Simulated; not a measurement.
**AlN: interstitial Si**

Aim: put interstitial Si into a supercell of AlN, relax it, and see where its spin, its levels and any extra charge sit.

The COD entry's cell or inner coordinates are ideal or old and differ from later refinements, so a difference from it is no clean test against experiment.

Computed with an electronic-structure code (DFT PBE, scalar-relativistic, plane waves, PAW, unless a step's input says otherwise).

**1. The structure to begin with**

The structure is hexagonal, space group P6_3mc (No. 186). The conventional cell has a = 3.113 Å, b = 3.113 Å, c = 4.981 Å, α = 90.00°, β = 90.00°, γ = 120.00°. Al (site symmetry 3m) has 4 N at 1.89 Å as nearest neighbours. N (site symmetry 3m) is surrounded by 4 Al at 1.89 Å.

Coordinates:

```cif
data_structure
_symmetry_space_group_name_H-M 'P 1'
_symmetry_Int_Tables_number 1
_cell_length_a 7.3405
_cell_length_b 7.3405
_cell_length_c 10.5843
_cell_angle_alpha 108.623
_cell_angle_beta 108.623
_cell_angle_gamma 94.537
_cell_volume 501.63
loop_
_atom_site_label
_atom_site_type_symbol
_atom_site_fract_x
_atom_site_fract_y
_atom_site_fract_z
_atom_site_occupancy
Al1 Al 0.16667 0.00000 0.16667 1
Al2 Al 0.66667 0.50000 0.16667 1
Al3 Al 0.50000 0.83333 0.33333 1
Al4 Al 0.00000 0.33333 0.33333 1
Al5 Al 0.83333 0.66667 0.50000 1
Al6 Al 0.33333 0.16667 0.50000 1
Al7 Al 0.16667 0.50000 0.66667 1
Al8 Al 0.66667 0.00000 0.66667 1
Al9 Al 0.50000 0.33333 0.83333 1
Al10 Al 0.00000 0.83333 0.83333 1
Al11 Al 0.83333 0.16667 0.00000 1
Al12 Al 0.33333 0.66667 0.00000 1
Al13 Al 0.25000 0.41667 0.16667 1
Al14 Al 0.75000 0.91667 0.16667 1
Al15 Al 0.58333 0.25000 0.33333 1
Al16 Al 0.08333 0.75000 0.33333 1
Al17 Al 0.91667 0.08333 0.50000 1
Al18 Al 0.41667 0.58333 0.50000 1
Al19 Al 0.25000 0.91667 0.66667 1
Al20 Al 0.75000 0.41667 0.66667 1
Al21 Al 0.58333 0.75000 0.83333 1
Al22 Al 0.08333 0.25000 0.83333 1
Al23 Al 0.91667 0.58333 0.00000 1
Al24 Al 0.41667 0.08333 0.00000 1
N1 N 0.35667 0.19000 0.16667 1
N2 N 0.85667 0.69000 0.16667 1
N3 N 0.69000 0.02333 0.33333 1
N4 N 0.19000 0.52333 0.33333 1
N5 N 0.02333 0.85667 0.50000 1
N6 N 0.52333 0.35667 0.50000 1
N7 N 0.35667 0.69000 0.66667 1
N8 N 0.85667 0.19000 0.66667 1
N9 N 0.69000 0.52333 0.83333 1
N10 N 0.19000 0.02333 0.83333 1
N11 N 0.02333 0.35667 0.00000 1
N12 N 0.52333 0.85667 0.00000 1
N13 N 0.44000 0.60667 0.16667 1
N14 N 0.94000 0.10667 0.16667 1
N15 N 0.77333 0.44000 0.33333 1
N16 N 0.27333 0.94000 0.33333 1
N17 N 0.10667 0.27333 0.50000 1
N18 N 0.60667 0.77333 0.50000 1
N19 N 0.44000 0.10667 0.66667 1
N20 N 0.94000 0.60667 0.66667 1
N21 N 0.77333 0.94000 0.83333 1
N22 N 0.27333 0.44000 0.83333 1
N23 N 0.10667 0.77333 0.00000 1
N24 N 0.60667 0.27333 0.00000 1
```

The runs take a perfect supercell of 48 atoms; the defect goes to fractional position (0.000, 0.000, 0.333).

**2. The perfect supercell**

Input file input.yaml:

```yaml
crystal:
  lattice:
    - [-4.6695, 2.695937, 4.981]
    - [4.6695, -2.695937, 4.981]
    - [4.6695, 8.087811, -4.981]
  atoms:
    - { symbol: Al, position: [0.166666, 0.0, 0.166667] }
    - { symbol: Al, position: [0.666666, 0.5, 0.166667] }
    - { symbol: Al, position: [0.5, 0.833334, 0.333333] }
    - { symbol: Al, position: [0.0, 0.333334, 0.333333] }
    - { symbol: Al, position: [0.833333, 0.666667, 0.5] }
    - { symbol: Al, position: [0.333333, 0.166667, 0.5] }
    - { symbol: Al, position: [0.166666, 0.5, 0.666667] }
    - { symbol: Al, position: [0.666666, 0.0, 0.666667] }
    - { symbol: Al, position: [0.5, 0.333334, 0.833333] }
    - { symbol: Al, position: [0.0, 0.833334, 0.833333] }
    - { symbol: Al, position: [0.833333, 0.166667, 0.0] }
    - { symbol: Al, position: [0.333333, 0.666667, 0.0] }
    - { symbol: Al, position: [0.25, 0.416666, 0.166667] }
    - { symbol: Al, position: [0.75, 0.916666, 0.166667] }
    - { symbol: Al, position: [0.583334, 0.25, 0.333333] }
    - { symbol: Al, position: [0.083334, 0.75, 0.333333] }
    - { symbol: Al, position: [0.916667, 0.083333, 0.5] }
    - { symbol: Al, position: [0.416667, 0.583333, 0.5] }
    - { symbol: Al, position: [0.25, 0.916666, 0.666667] }
    - { symbol: Al, position: [0.75, 0.416666, 0.666667] }
    - { symbol: Al, position: [0.583334, 0.75, 0.833333] }
    - { symbol: Al, position: [0.083334, 0.25, 0.833333] }
    - { symbol: Al, position: [0.916667, 0.583333, 0.0] }
    - { symbol: Al, position: [0.416667, 0.083333, 0.0] }
    - { symbol: "N", position: [0.356666, 0.19, 0.166667] }
    - { symbol: "N", position: [0.856666, 0.69, 0.166667] }
    - { symbol: "N", position: [0.69, 0.023334, 0.333333] }
    - { symbol: "N", position: [0.19, 0.523334, 0.333333] }
    - { symbol: "N", position: [0.023333, 0.856667, 0.5] }
    - { symbol: "N", position: [0.523333, 0.356667, 0.5] }
    - { symbol: "N", position: [0.356666, 0.69, 0.666667] }
    - { symbol: "N", position: [0.856666, 0.19, 0.666667] }
    - { symbol: "N", position: [0.69, 0.523334, 0.833333] }
    - { symbol: "N", position: [0.19, 0.023334, 0.833333] }
    - { symbol: "N", position: [0.023333, 0.356667, 0.0] }
    - { symbol: "N", position: [0.523333, 0.856667, 0.0] }
    - { symbol: "N", position: [0.44, 0.606666, 0.166667] }
    - { symbol: "N", position: [0.94, 0.106666, 0.166667] }
    - { symbol: "N", position: [0.773334, 0.44, 0.333333] }
    - { symbol: "N", position: [0.273334, 0.94, 0.333333] }
    - { symbol: "N", position: [0.106667, 0.273333, 0.5] }
    - { symbol: "N", position: [0.606667, 0.773333, 0.5] }
    - { symbol: "N", position: [0.44, 0.106666, 0.666667] }
    - { symbol: "N", position: [0.94, 0.606666, 0.666667] }
    - { symbol: "N", position: [0.773334, 0.94, 0.833333] }
    - { symbol: "N", position: [0.273334, 0.44, 0.833333] }
    - { symbol: "N", position: [0.106667, 0.773333, 0.0] }
    - { symbol: "N", position: [0.606667, 0.273333, 0.0] }
basis:
  ecutwfc: 420
  fft_grid_basis: typed
kpoints:
  mp_grid: { grid: [2, 2, 2] }
hamiltonian:
  xc: pbe
  pseudopotentials: { kind: paw }
scf:
  occupations: { method: gaussian, width: 0.05 }
output:
  forces: true
  stress: false
  eigenvalues: true
  bader: false
  write_density: true
  volumetric_format: npy
```

The run is started by

```bash
> dft run input.yaml --threads 4 --pin off --max-ram 10240MiB --backend cpu --events-out ev --progress --plain --runs-dir out
```

The log of the run, cut to the lines that bear on the results:

```text
Warning: the atoms were moved onto the symmetric positions of the space group found under crystal.symmetry.tolerance 1.0e-5 (fractional; no operation is sought that the atoms, as they stand in a round, miss by more than twice it, and no atom is moved by as much as it), and the run uses [...]
Warning: RAYON_NUM_THREADS=4 ignored (pool sized by the plan → 4); use --threads N
[...]
Pseudopotentials: kind: paw
Pseudopotential: Al, paw, valence charge 3, recommended cutoff 420 eV (normal), Al.paw
Pseudopotential: N, paw, valence charge 5, recommended cutoff 420 eV (normal), N.paw
Functional definition: PBE
[...]
Crystal: 48 atoms, lattice volume = 501.634 Å³
Basis set: ecut = 420 eV, 9797 PW (Γ), exchange–correlation on 100×100×144 points (8 copies of the dense FFT grid, shifted against one another)
[...]
SCF iter   1: F=—  HF=-22181.965996 eV  |F-HF|=—  |Δ(HF+E_count)|=         —  Δρ=8.25e-4  dr2=1.60e-3  ethr=1.77e-3  ⟨swp⟩=6.0  Hψ=3283  notcnv=0  defer=47
[...]
SCF iter   6: F=-22181.967314 eV  HF=-22181.967314 eV  |F-HF|=3.09e-9  |Δ(HF+E_count)|=   1.16e-7  Δρ=1.82e-6  dr2=1.02e-8  ethr=5.21e-11  ⟨swp⟩=7.0  Hψ=1866  notcnv=0
[...]
SCF converged after 6 iterations
Free energy (F): -22181.967314 eV
[...]
E sigma→0 (E₀):  -22181.967314 eV
Fermi energy:    9.226062 eV
[...]
--- Forces (eV/Å), atoms counted from 1 ---
  atom   1  Al     0.00034907    -0.00020153    -0.12908584
  atom   2  Al     0.00034907    -0.00020153    -0.12908584
  atom   3  Al     0.00034907    -0.00020153    -0.12908584
  atom   4  Al     0.00034907    -0.00020153    -0.12908584
  atom   5  Al     0.00034907    -0.00020153    -0.12908584
  atom   6  Al     0.00034907    -0.00020153    -0.12908584
  atom   7  Al     0.00034907    -0.00020153    -0.12908584
  atom   8  Al     0.00034907    -0.00020153    -0.12908584
[...]
--- Band table (eV; the first three rows and the last of 5) ---
[...]
```

Wall time 1.6 s (4 threads of AMD EPYC 9R45 (Zen 5), shared host); peak memory 1.9 GiB.

**3. Relaxing the defect cell**


Input file input.yaml:

```yaml
crystal:
  lattice:
    - [-4.6695, 2.695937, 4.981]
    - [4.6695, -2.695937, 4.981]
    - [4.6695, 8.087811, -4.981]
  atoms:
    - { symbol: Al, position: [0.170922497, 0.0015519152, 0.1658606216] }
    - { symbol: Al, position: [0.666666, 0.5, 0.166667] }
    - { symbol: Al, position: [0.5, 0.833334, 0.333333] }
    - { symbol: Al, position: [-0.0040382069, 0.3253274423, 0.3313503817] }
    - { symbol: Al, position: [0.833333, 0.666667, 0.5] }
    - { symbol: Al, position: [0.3352755501, 0.1636100286, 0.5006795402] }
    - { symbol: Al, position: [0.166666, 0.5, 0.666667] }
    - { symbol: Al, position: [0.666666, 0.0, 0.666667] }
    - { symbol: Al, position: [0.5, 0.333334, 0.833333] }
    - { symbol: Al, position: [0.0, 0.833334, 0.833333] }
    - { symbol: Al, position: [0.833333, 0.166667, 0.0] }
    - { symbol: Al, position: [0.333333, 0.666667, 0.0] }
    - { symbol: Al, position: [0.25, 0.416666, 0.166667] }
    - { symbol: Al, position: [0.7565958406, 0.9178966009, 0.167941326], spin: 0.5 }
    - { symbol: Al, position: [0.583334, 0.25, 0.333333] }
    - { symbol: Al, position: [0.0784671387, 0.7467595437, 0.3298170413], spin: 0.5 }
    - { symbol: Al, position: [0.9041347667, 0.0865456837, 0.4964958136], spin: 0.5 }
    - { symbol: Al, position: [0.416667, 0.583333, 0.5] }
    - { symbol: Al, position: [0.25, 0.916666, 0.666667] }
    - { symbol: Al, position: [0.75, 0.416666, 0.666667] }
    - { symbol: Al, position: [0.583334, 0.75, 0.833333] }
    - { symbol: Al, position: [0.083334, 0.25, 0.833333] }
    - { symbol: Al, position: [0.916667, 0.583333, 0.0] }
    - { symbol: Al, position: [0.416667, 0.083333, 0.0] }
    - { symbol: "N", position: [0.356666, 0.19, 0.166667] }
    - { symbol: "N", position: [0.8551252614, 0.6865934624, 0.1668840934] }
    - { symbol: "N", position: [0.6883803168, 0.0245127124, 0.3362133532] }
    - { symbol: "N", position: [0.19, 0.523334, 0.333333] }
    - { symbol: "N", position: [0.0247781517, 0.8570556008, 0.498855057] }
    - { symbol: "N", position: [0.523333, 0.356667, 0.5] }
    - { symbol: "N", position: [0.356666, 0.69, 0.666667] }
    - { symbol: "N", position: [0.856666, 0.19, 0.666667] }
    - { symbol: "N", position: [0.69, 0.523334, 0.833333] }
    - { symbol: "N", position: [0.19, 0.023334, 0.833333] }
    - { symbol: "N", position: [0.023333, 0.356667, 0.0] }
    - { symbol: "N", position: [0.523333, 0.856667, 0.0] }
    - { symbol: "N", position: [0.44, 0.606666, 0.166667] }
    - { symbol: "N", position: [0.9356555287, 0.0950069022, 0.16204499] }
    - { symbol: "N", position: [0.773334, 0.44, 0.333333] }
    - { symbol: "N", position: [0.2720314758, 0.9405844617, 0.3311918591] }
    - { symbol: "N", position: [0.1111989003, 0.2701614145, 0.5015342075] }
    - { symbol: "N", position: [0.606667, 0.773333, 0.5] }
    - { symbol: "N", position: [0.44, 0.106666, 0.666667] }
    - { symbol: "N", position: [0.94, 0.606666, 0.666667] }
    - { symbol: "N", position: [0.773334, 0.94, 0.833333] }
    - { symbol: "N", position: [0.273334, 0.44, 0.833333] }
    - { symbol: "N", position: [0.106667, 0.773333, 0.0] }
    - { symbol: "N", position: [0.606667, 0.273333, 0.0] }
    - { symbol: Si, position: [-0.0037783729, 0.0099327334, 0.3351042796], spin: 0.5 }
magnetization:
  spin_polarized: true
basis:
  ecutwfc: 420
  fft_grid_basis: typed
kpoints:
  mp_grid: { grid: [2, 2, 2] }
hamiltonian:
  xc: pbe
  pseudopotentials: { kind: paw }
scf:
  occupations: { method: gaussian, width: 0.05 }
output:
  forces: true
  stress: false
  eigenvalues: false
  bader: false
  write_density: false
  volumetric_format: npy
  populations: true
relax:
  adjacent_minimum: "off"
  max_steps: 30
  f_tol: 0.05
```

The run is started by

```bash
> dft run input.yaml --threads 4 --pin off --max-ram 10240MiB --backend cpu --events-out ev --progress --plain --runs-dir out
```

The log of the run:

```text
settings of this run that can trade accuracy for cost: output.eigenvalues: false. Do not mix this run's numbers with those of runs without the same settings; the input reference describes each key
Warning: RAYON_NUM_THREADS=4 ignored (pool sized by the plan → 4); use --threads N
Engine: dft, x86_64-unknown-linux-gnu
[... 3 set-up lines as earlier in the session ...]
Pseudopotential: Si, paw, valence charge 4, recommended cutoff 420 eV (normal), Si.paw
[... 1 set-up line as earlier in the session ...]
  parameter kappa = 0.804
  parameter beta = 0.06672455060314922
  exchange = pbe_x(kappa = kappa, mu = beta*pi^2/3)
  correlation = pbe_c(beta = beta)
Crystal: 49 atoms, lattice volume = 501.634 Å³
Basis set: ecut = 420 eV, 9797 PW (Γ), exchange–correlation on 100×100×144 points (8 copies of the dense FFT grid, shifted against one another)
Bands: 148, of which v1, the nominal top of the filled ones, is band 98 counted from 1 (97 counted from 0)
Symmetry: 1 space group operations
Space group: P1 (ITA 1), of the structure as read, at distance tolerance 7.9e-5 Å
Magnetic group: BNS 1.1 (UNI 1), of the structure as read, at distance tolerance 7.9e-5 Å
k-points: 8
Non-local potential: Al, projectors of the file, l = 0: 2, l = 1: 2, l = 2: 1
Non-local potential: N, projectors of the file, l = 0: 2, l = 1: 2, l = 2: 1
Non-local potential: Si, projectors of the file, l = 0: 2, l = 1: 2, l = 2: 2
PAW form: soft (Blöchl's): semilocal exchange-correlation on the pseudo side does not see the compensation charge
PAW one-centre angular grid: Al, 110 points (default); XC on 64 Gauss nodes
PAW one-centre angular grid: N, 110 points (default); XC on 64 Gauss nodes
PAW one-centre angular grid: Si, 110 points (default); XC on 64 Gauss nodes
Initial density: superposition of atomic densities (chi_scale 0.1, normalization cell, long waves kept (reshape's long-wave potential 0.16 eV rms))
Starting moments: Σ|m| = 2 μB on 4 of 49 sites
Initial wavefunctions: pseudopotential atomic-orbital guess
Functional: x = pbe(κ = 0.804, μ = 0.2195149727645171), c = pbe(β = 0.06672455060314922)
SCF iter   1: F=—  HF=-22835.471529 eV  |F-HF|=—  |Δ(HF+E_count)|=         —  Δρ=6.89e-2 (↑6.89e-2 ↓6.79e-2)  dr2=1.19e2  dr2_m=7.20e-2  M=1.000 μB ∫|m|=1.088 μB  β_m=0.30  ethr=3.10e-3  ⟨swp⟩=6.0  Hψ=10525  notcnv=0  defer=343
preconditioner: auto → Resta (q_TF=auto, 2.333 Å⁻¹)  ε∞=3.7  [insulator: Δε(μ)=0.057 eV  Ē_g=14.110 eV  σ=0.050 eV  W_gap=0.58  n_scr=108 (ndim 8)  ℏωp=23.2 eV  f_vac=0.000  D(μ)=5.27/eV (n_scr^D=28)  ε∞_Penn≈3.7]
spin=Collinear: Resta preconditioning applied to the charge; magnetization (m = ρ↑ − ρ↓) channel mixes plain (no charge-response kernel on spin).
SCF iter   2: F=—  HF=-22808.623093 eV  |F-HF|=—  |Δ(HF+E_count)|=    2.68e1  Δρ=3.29e-2 (↑3.29e-2 ↓3.29e-2)  dr2=2.90e1  dr2_m=3.45e-2  M=0.843 μB ∫|m|=0.930 μB  β_m=0.30  ethr=3.10e-3  ⟨swp⟩=3.0  Hψ=4527  notcnv=0  defer=685
SCF iter   3: F=—  HF=-22801.115294 eV  |F-HF|=—  |Δ(HF+E_count)|=    7.51e0  Δρ=1.68e-2 (↑1.66e-2 ↓1.68e-2)  dr2=2.93e0  dr2_m=3.04e-2  M=0.749 μB ∫|m|=0.821 μB  β_m=0.30  ethr=3.10e-3  ⟨swp⟩=4.2  Hψ=3857  notcnv=0  defer=682
SCF iter   4: F=—  HF=-22800.705184 eV  |F-HF|=—  |Δ(HF+E_count)|=   4.10e-1  Δρ=5.39e-3 (↑5.23e-3 ↓5.39e-3)  dr2=3.15e-1  dr2_m=1.48e-2  M=0.743 μB ∫|m|=0.799 μB  β_m=0.30  ethr=1.50e-3  ⟨swp⟩=2.5  Hψ=2745  notcnv=0  defer=675
SCF iter   5: F=—  HF=-22800.732224 eV  |F-HF|=—  |Δ(HF+E_count)|=   2.70e-2  Δρ=2.21e-3 (↑2.21e-3 ↓1.88e-3)  dr2=4.35e-2  dr2_m=1.04e-2  M=0.748 μB ∫|m|=0.797 μB  β_m=0.30  ethr=1.61e-4  ⟨swp⟩=2.1  Hψ=1959  notcnv=0  defer=675
SCF iter   6: F=—  HF=-22800.752615 eV  |F-HF|=—  |Δ(HF+E_count)|=   2.04e-2  Δρ=1.73e-3 (↑1.73e-3 ↓1.28e-3)  dr2=1.00e-2  dr2_m=7.20e-3  M=0.749 μB ∫|m|=0.794 μB  β_m=0.30  ethr=2.22e-5  ⟨swp⟩=2.4  Hψ=3094  notcnv=0  defer=675
[... 118 lines left out ...]
    - { symbol: Al, position: [0.756881151937776, 0.41381026159675627, 0.6704417436698809] }
    - { symbol: Al, position: [0.5805784959173449, 0.7430190409311981, 0.832629736815489] }
    - { symbol: Al, position: [0.08447335418500015, 0.24593610073345215, 0.8286227001283907] }
    - { symbol: Al, position: [0.9127749522059734, 0.5813137657048904, -0.002516876656626213] }
    - { symbol: Al, position: [0.4179755620341009, 0.08162109229887654, -0.002480161804566658] }
    - { symbol: N, position: [0.35529304809511264, 0.1968365011268837, 0.16238512668866614] }
    - { symbol: N, position: [0.8467662947431087, 0.6840656396843808, 0.15936649827396324] }
    - { symbol: N, position: [0.6635229006765675, 0.01770735157351766, 0.3344557625407828] }
    - { symbol: N, position: [0.19333233653122614, 0.5531861407640623, 0.3217536055868043] }
    - { symbol: N, position: [0.01527738385016525, 0.8321825640390902, 0.5033384986768413] }
    - { symbol: N, position: [0.5327017720145963, 0.3641513128269244, 0.5033491681743165] }
    - { symbol: N, position: [0.35295205180031586, 0.6799017382073618, 0.6638583134496385] }
    - { symbol: N, position: [0.8483832328789257, 0.18135157316876901, 0.6680732727954] }
    - { symbol: N, position: [0.6869347222431409, 0.517690464147764, 0.8309749287938705] }
    - { symbol: N, position: [0.18965451538706585, 0.01976683209846042, 0.8322925458319403] }
    - { symbol: N, position: [0.018043021354072514, 0.3545409842539622, -0.00815251701764795] }
    - { symbol: N, position: [0.5257375157757713, 0.8595779937136288, 0.0009179897100543843] }
    - { symbol: N, position: [0.43560875018413925, 0.6124901385609203, 0.16505709003076796] }
    - { symbol: N, position: [0.9270273954547958, 0.09985466423651485, 0.13715546989052074] }
    - { symbol: N, position: [0.761545495959941, 0.43497677753667663, 0.32312608015762473] }
    - { symbol: N, position: [0.2616891020526029, 0.9703100714190596, 0.34059245626045986] }
    - { symbol: N, position: [0.15230154702611676, 0.23245841272426832, 0.5641232054786209] }
    - { symbol: N, position: [0.6012255856829208, 0.7646379575863407, 0.4954302755389954] }
    - { symbol: N, position: [0.4599483695458074, 0.09054200576345406, 0.6817897717125776] }
    - { symbol: N, position: [0.9452807613676142, 0.5946629519375515, 0.6665487969830655] }
    - { symbol: N, position: [0.7745816357517304, 0.9215302832351064, 0.8265777582676507] }
    - { symbol: N, position: [0.28061171223392983, 0.44479346872941555, 0.8449304598358465] }
    - { symbol: N, position: [0.10743081750868921, 0.7715625002401839, -0.0005094156520021875] }
    - { symbol: N, position: [0.6061459906912107, 0.27260804605654776, -0.001031652765219132] }
    - { symbol: Si, position: [0.07078803470300483, 0.13686060785568255, 0.37629149075664386] }
--- Löwdin populations: 49 sites ---
  site symbol       q [e]    m [muB]
     0     Al      1.8990     0.0000
     1     Al      1.8954    -0.0000
     2     Al      1.8931     0.0000
     3     Al      2.1344    -0.0000
     4     Al      1.8856     0.0000
     5     Al      1.9113     0.0000
     6     Al      1.9039     0.0000
     7     Al      1.9074    -0.0000
     8     Al      1.8919     0.0000
     9     Al      1.8904     0.0000
    10     Al      1.8992     0.0000
    11     Al      1.8983     0.0000
    12     Al      1.8966    -0.0000
    13     Al      1.9638    -0.0000
    14     Al      1.8876    -0.0000
    15     Al      1.9542    -0.0000
    16     Al      1.9525    -0.0000
    17     Al      1.8904     0.0000
    18     Al      1.8818    -0.0000
    19     Al      1.9012     0.0000
    20     Al      1.8880     0.0000
    21     Al      1.8935     0.0000
    22     Al      1.8905    -0.0000
    23     Al      1.9000     0.0000
    24      N      6.0362     0.0000
    25      N      6.0352    -0.0000
    26      N      6.0324     0.0000
    27      N      6.0190     0.0000
    28      N      6.0451    -0.0000
    29      N      6.0261     0.0000
    30      N      6.0298     0.0000
    31      N      6.0409     0.0000
    32      N      6.0368    -0.0000
    33      N      6.0328     0.0000
    34      N      6.0342     0.0000
    35      N      6.0269    -0.0000
    36      N      6.0572    -0.0000
    37      N      6.0105     0.0000
    38      N      6.0254    -0.0000
    39      N      5.9380     0.0000
    40      N      5.9785    -0.0000
    41      N      6.0327     0.0000
    42      N      6.0385    -0.0000
    43      N      6.0388     0.0000
    44      N      6.0533    -0.0000
    45      N      6.0436     0.0000
    46      N      6.0368    -0.0000
    47      N      6.0403    -0.0000
    48     Si      3.6655     0.0000
  spilling = 0.008855 (of n_electrons = 196.000000)
settings of this run that can trade accuracy for cost: output.eigenvalues: false. Do not mix this run's numbers with those of runs without the same settings; the input reference describes each key
```

It took 86 s on 4 threads of AMD EPYC 9R45 (Zen 5), shared host; peak memory 2.4 GiB.

| step | energy from step 1 (eV) | largest force component (eV/Å) |
| --- | --- | --- |
| 1 | 0.000 | 9.011 |
| 2 | -3.264 | 5.270 |
| 3 | -4.787 | 3.459 |
| 4 | -5.697 | 1.072 |
| 5 | -6.001 | 0.606 |
| 6 | -6.136 | 0.285 |
| 7 | -6.323 | 0.718 |
| 8 | -6.665 | 1.037 |
| 9 | -6.840 | 0.853 |
| 10 | -7.295 | 0.932 |
| 11 | -7.381 | 0.845 |
| 12 | -7.235 | 1.419 |
| 13 | -7.500 | 0.312 |
| 14 | -7.510 | 0.131 |
| 15 | -7.513 | 0.046 |

(Part 1 of 4 ends here.)
